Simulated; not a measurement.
# In: energies, forces and stress near the listed structure, part 2 of 2

A set of self-consistent runs on In under moves of single atoms, further strains and shifts, to map its energy surface near the listed cell.

DFT PBEsol, scalar-relativistic, plane waves, PAW. The steps go on from the part before.

## (4) A distortion of lower symmetry

The change: strain xx, yy, zz, yz, xz, xy = +2.7, +2.7, -6.3, +0.0, +0.0, +0.0 %; atoms moved by 0.06 Å root mean square, at most 0.08 Å.

The input, input.yaml:

```yaml
crystal:
  lattice:
    - [1.7138821922, 0.989510345, 7.6862893336]
    - [-1.7138821922, 0.989510345, 7.6862893336]
    - [0.0, -1.9790206901, 7.6862893336]
  atoms:
    - { symbol: In, position: [0.0025617676, 0.0025617676, 0.0025617676] }
    - { symbol: In, position: [0.778727615, 0.778727615, 0.778727615] }
    - { symbol: In, position: [0.2187106174, 0.2187106174, 0.2187106174] }
basis:
  ecutwfc: 420
kpoints:
  mp_grid: { grid: [12, 12, 12] }
hamiltonian:
  xc: pbesol
scf:
  occupations: { method: gaussian, width: 0.1 }
output:
  forces: true
  stress: true
  eigenvalues: true
```

The log of the run:

```text
Warning: RAYON_NUM_THREADS=1 ignored (pool sized by the plan → 1); use --threads N
basis.fft_grid_basis auto: the FFT boxes are laid along the combinations [[1, 0, -1], [0, 1, -1], [0, 0, 1]] of the cell's own vectors, 3.428, 3.428 and 7.937 Å long. The dense box has 24×24×54 points. Along the cell's own vectors, as sized, it would have 54×54×54, 5.06 times as many. Of the 6 symmetry operations that the crystal satisfies within crystal.symmetry.tolerance (time reversal apart; of a slab, those that keep its plane) the dense box along the cell's own vectors carries 6, and the one as laid loses 4 of those. basis.fft_grid_basis: typed keeps the cell's own vectors: state it where this run's energies or levels are differenced outside the engine with another run's, or held beside a run that keeps those vectors.
Engine: dft, aarch64-unknown-linux-gnu
Pseudopotentials: kind: paw
Pseudopotential: In, paw, valence charge 13, recommended cutoff 420 eV (normal), In.paw
Functional definition: PBEsol
  exchange = pbesol_x
  correlation = pbesol_c
Crystal: 3 atoms, lattice volume = 78.211 Å³
Basis set: ecut = 420 eV, 1531 PW (Γ), FFT grids on a1−a3, a2−a3, a3, exchange–correlation on 48×48×108 points (8 copies of the dense FFT grid, shifted against one another)
Bands: 24, of which v1, the nominal top of the filled ones, is band 20 counted from 1 (19 counted from 0)
Symmetry: 6 space group operations
Space group: R3m (ITA 160), of the structure as read, at distance tolerance 4.3e-5 Å
k-points: 189 of 1728 (time reversal used)
Non-local potential: In, projectors of the file, l = 0: 2, l = 1: 2, l = 2: 2, l = 3: 2
PAW form: soft (Blöchl's): semilocal exchange-correlation on the pseudo side does not see the compensation charge
PAW frozen core: In, regenerated for the run's functional, and the local potential with it (the file was generated under x = pbe(κ = 0.804, μ = 0.2195149727645171), c = pbe(β = 0.06672455060314922))
PAW one-centre angular grid: In, 590 points (default); XC on 64 Gauss nodes
Initial density: superposition of atomic densities (neutral atoms: chi_scale 0, normalization atom), corrected by the library's trained network
Initial wavefunctions: pseudopotential atomic-orbital guess
Functional: x = pbesol(κ = 0.804, μ = 0.12345679012345678), c = pbesol(β = 0.046)
SCF iter   1: F=—  HF=-16576.174794 eV  |F-HF|=—  |Δ(HF+E_count)|=         —  Δρ=3.07e-3  dr2=7.46e-3  ethr=1.77e-3  ⟨swp⟩=5.6  Hψ=19700  notcnv=0
preconditioner: auto → Kerker (q_TF=auto, 2.430 Å⁻¹)  [metal: Δε(μ)=0.014 eV  Ē_g=15.005 eV  σ=0.100 eV  W_gap=0.08  n_scr=22 (ndim 8)  ℏωp=26.2 eV  f_vac=0.000  D(μ)=1.20/eV (n_scr^D=4)]
SCF iter   2: F=—  HF=-16576.167798 eV  |F-HF|=—  |Δ(HF+E_count)|=   7.00e-3  Δρ=1.48e-3  dr2=2.13e-3  ethr=1.91e-5  ⟨swp⟩=2.1  Hψ=9633  notcnv=0  defer=2
SCF iter   3: F=—  HF=-16576.166999 eV  |F-HF|=—  |Δ(HF+E_count)|=   7.99e-4  Δρ=5.04e-4  dr2=1.46e-4  ethr=5.47e-6  ⟨swp⟩=2.0  Hψ=8099  notcnv=0  defer=2
SCF iter   4: F=—  HF=-16576.167002 eV  |F-HF|=—  |Δ(HF+E_count)|=   2.96e-6  Δρ=3.87e-4  dr2=9.85e-5  ethr=3.74e-7  ⟨swp⟩=2.0  Hψ=8123  notcnv=0  defer=2
SCF iter   5: F=—  HF=-16576.166960 eV  |F-HF|=—  |Δ(HF+E_count)|=   4.18e-5  Δρ=1.29e-4  dr2=1.11e-5  ethr=2.52e-7  ⟨swp⟩=2.1  Hψ=7260  notcnv=0  defer=2
SCF iter   6: F=—  HF=-16576.166955 eV  |F-HF|=—  |Δ(HF+E_count)|=   5.17e-6  Δρ=1.33e-5  dr2=1.82e-7  ethr=2.85e-8  ⟨swp⟩=2.0  Hψ=7355  notcnv=0  defer=2
SCF iter   7: F=-16576.166955 eV  HF=-16576.166955 eV  |F-HF|=4.94e-9  |Δ(HF+E_count)|=   5.56e-8  Δρ=2.47e-6  dr2=9.00e-9  ethr=2.56e-10  ⟨swp⟩=6.8  Hψ=19518  notcnv=0
SCF 1 converged in 7 iterations: F = -16576.166955 eV  dr2 = 9.00e-9
SCF converged after 7 iterations
Free energy (F): -16576.166955 eV
Harris-Foulkes:  -16576.166955 eV  (|F-HF|=4.94e-9)
Internal energy: -16576.160909 eV  (E = F + TS)
E sigma→0 (E₀):  -16576.163932 eV
Entropy (-TS):   -0.006046 eV (-2.015 meV/atom)
Fermi energy:    10.151174 eV
--- Per-component energies (eV) ---
  E_band       = -73.113813
  E_kinetic    = 725.132368
  E_local      = -3239.153154  (includes V_loc(G=0)·N_el)
  E_nonlocal   = 1102.075169
  E_hartree    = 1267.893081
  E_xc         = -642.582870
  E_vxc        = -301.778241  (∫ρ·V_xc dr)
  E_paw        = -12243.821557  (= ΣΔE_a)
  E_vpaw       = -895.174142  (= ΣTr[D̂ρ^β])
  E_aug_tail   = 0.000076  (compensation charges beyond the density's cutoff)
  E_ewald      = -3546.411728
  E_core_change = 0.707707  (= ΣΔE_core)
  E_smearing   = -0.006046  (= −TS)
  E_closure    = -0.000000  (closes the sum)
  Σ components = -16576.166955   (vs F -16576.166955, Δ=0.00e0)
--- Forces (eV/Å), atoms counted from 1 ---
  atom   1  In     0.00000000     0.00000000    -0.22700346
  atom   2  In     0.00000000     0.00000000    -0.09243428
  atom   3  In     0.00000000    -0.00000000     0.31943926
  max |Σ_I F_I| component: 1.51e-6 eV/Å
--- Stress (GPa, compression-positive) ---
       -0.755613       0.000000      -0.000000
        0.000000      -0.755613      -0.000000
       -0.000000      -0.000000       0.797462
  P = ⅓ Tr σ = -0.2379 GPa (-2.379 kbar)
--- Band table (eV; the first three rows and the last of 189) ---
  k-point 0: bands = ["-4.4965", "-4.4673", "-4.4673", "-4.4291", "-4.4291", "-4.4280", "-4.3682", "-4.3682", "-4.3532", "-4.3090", "-4.3090", "-4.1331", "-4.1331", "-4.1256", "-4.1256", "0.5115", "3.1841", "3.5513", "11.6712", "12.0274", "17.7400", "17.7401", "18.0925", "18.0925"]
  k-point 1: bands = ["-4.5016", "-4.4717", "-4.4597", "-4.4395", "-4.4156", "-4.4144", "-4.3676", "-4.3551", "-4.3381", "-4.3105", "-4.3068", "-4.1519", "-4.1319", "-4.1297", "-4.1230", "0.6417", "3.2598", "3.7434", "11.6099", "12.3077", "16.1690", "16.9893", "17.0756", "17.6608"]
  k-point 2: bands = ["-4.5234", "-4.4934", "-4.4513", "-4.4370", "-4.3976", "-4.3773", "-4.3686", "-4.3305", "-4.3194", "-4.2875", "-4.2858", "-4.1813", "-4.1481", "-4.1300", "-4.1157", "1.0350", "3.5379", "4.2650", "11.6494", "12.8447", "13.8032", "14.9616", "16.0792", "16.7242"]
  k-point 188: bands = ["-4.5181", "-4.4616", "-4.4616", "-4.4353", "-4.4353", "-4.3912", "-4.3763", "-4.3763", "-4.3650", "-4.2695", "-4.2695", "-4.2110", "-4.2110", "-4.0787", "-4.0787", "1.0303", "1.4071", "6.7948", "7.0958", "17.3553", "17.3553", "17.5649", "18.1202", "18.9857"]
```

It took 32 s on 1 thread of an Arm CPU, shared host; peak memory 0.5 GiB.

## (5) A single atom displaced

The change: atom 3 (In) moved by 0.09 Å.

The input, input.yaml:

```yaml
crystal:
  lattice:
    - [1.6696368166, 0.9639652655, 8.20746325]
    - [-1.6696368166, 0.9639652655, 8.20746325]
    - [0.0, -1.927930531, 8.20746325]
  atoms:
    - { symbol: In, position: [0.0, 0.0, 0.0] }
    - { symbol: In, position: [0.77801224, 0.77801224, 0.77801224] }
    - { symbol: In, position: [0.1968256132, 0.2215555422, 0.2496899623] }
basis:
  ecutwfc: 420
kpoints:
  mp_grid: { grid: [12, 12, 12] }
hamiltonian:
  xc: pbesol
scf:
  occupations: { method: gaussian, width: 0.1 }
output:
  forces: true
  stress: true
  eigenvalues: true
```

The log of the run:

```text
Warning: RAYON_NUM_THREADS=1 ignored (pool sized by the plan → 1); use --threads N
basis.fft_grid_basis auto: the FFT boxes are laid along the combinations [[1, 0, -1], [0, 1, -1], [0, 0, 1]] of the cell's own vectors, 3.339, 3.339 and 8.431 Å long. The dense box has 24×24×60 points. Along the cell's own vectors, as sized, it would have 60×60×60, 6.25 times as many. basis.fft_grid_basis: typed keeps the cell's own vectors: state it where this run's energies or levels are differenced outside the engine with another run's, or held beside a run that keeps those vectors.
[... 6 set-up lines as earlier in the session ...]
Crystal: 3 atoms, lattice volume = 79.258 Å³
Basis set: ecut = 420 eV, 1569 PW (Γ), FFT grids on a1−a3, a2−a3, a3, exchange–correlation on 48×48×120 points (8 copies of the dense FFT grid, shifted against one another)
Bands: 24, of which v1, the nominal top of the filled ones, is band 20 counted from 1 (19 counted from 0)
Symmetry: 1 space group operations
Space group: P1 (ITA 1), of the structure as read, at distance tolerance 4.3e-5 Å
k-points: 868 of 1728 (time reversal used)
[... 7 set-up lines as earlier in the session ...]
SCF iter   1: F=—  HF=-16576.206894 eV  |F-HF|=—  |Δ(HF+E_count)|=         —  Δρ=2.87e-3  dr2=7.09e-3  ethr=1.77e-3  ⟨swp⟩=5.6  Hψ=89748  notcnv=0
preconditioner: auto → Kerker (q_TF=auto, 2.424 Å⁻¹)  [metal: Δε(μ)=0.004 eV  Ē_g=15.057 eV  σ=0.100 eV  W_gap=0.02  n_scr=24 (ndim 8)  ℏωp=26.0 eV  f_vac=0.000  D(μ)=1.16/eV (n_scr^D=4)]
SCF iter   2: F=—  HF=-16576.200038 eV  |F-HF|=—  |Δ(HF+E_count)|=   6.86e-3  Δρ=1.39e-3  dr2=2.07e-3  ethr=1.82e-5  ⟨swp⟩=2.1  Hψ=43525  notcnv=0
SCF iter   3: F=—  HF=-16576.199265 eV  |F-HF|=—  |Δ(HF+E_count)|=   7.73e-4  Δρ=5.24e-4  dr2=1.46e-4  ethr=5.30e-6  ⟨swp⟩=2.0  Hψ=37301  notcnv=0
SCF iter   4: F=—  HF=-16576.199283 eV  |F-HF|=—  |Δ(HF+E_count)|=   1.86e-5  Δρ=4.60e-4  dr2=1.32e-4  ethr=3.75e-7  ⟨swp⟩=2.0  Hψ=37390  notcnv=0
SCF iter   5: F=—  HF=-16576.199228 eV  |F-HF|=—  |Δ(HF+E_count)|=   5.54e-5  Δρ=1.83e-4  dr2=2.12e-5  ethr=3.40e-7  ⟨swp⟩=3.0  Hψ=37806  notcnv=0
SCF iter   6: F=—  HF=-16576.199218 eV  |F-HF|=—  |Δ(HF+E_count)|=   9.51e-6  Δρ=3.11e-5  dr2=6.10e-7  ethr=5.45e-8  ⟨swp⟩=2.0  Hψ=34750  notcnv=0
```

Wall time 2 min (1 thread of an Arm CPU, shared host).

The run hit its time limit, so its numbers aren't used.

## (6) All points side by side

This closing draws on all 2 parts.

| step | case | energy (meV/atom) | pressure (GPa) | largest force (eV/Å) | gap on the mesh (eV) |
| --- | --- | --- | --- | --- | --- |
| 2 | a distortion that keeps the symmetry | +0.0 | -2.4 | 1.00 | 0.00 |
| 3 | a distortion that keeps the symmetry | -148.3 | -2.1 | 0.10 | 0.00 |
| 4 | a distortion of lower symmetry | -145.8* | -0.2 | 0.32 | 0.00 |
| 5 | a single atom displaced | timeout |  |  |  |

Energies are counted from step 2, with the smearing taken to zero; a star marks another k mesh, which can shift energies by itself, so starred rows don't rank against the others. A gap of 0.00 means none on the mesh at this level.

What this shows: Among the distorted cells of the listed formula and level the largest force, 1.00 eV/Å, comes in step 2, shared by 2 atoms. The distorted cells of the listed formula and level show no gap on the mesh.
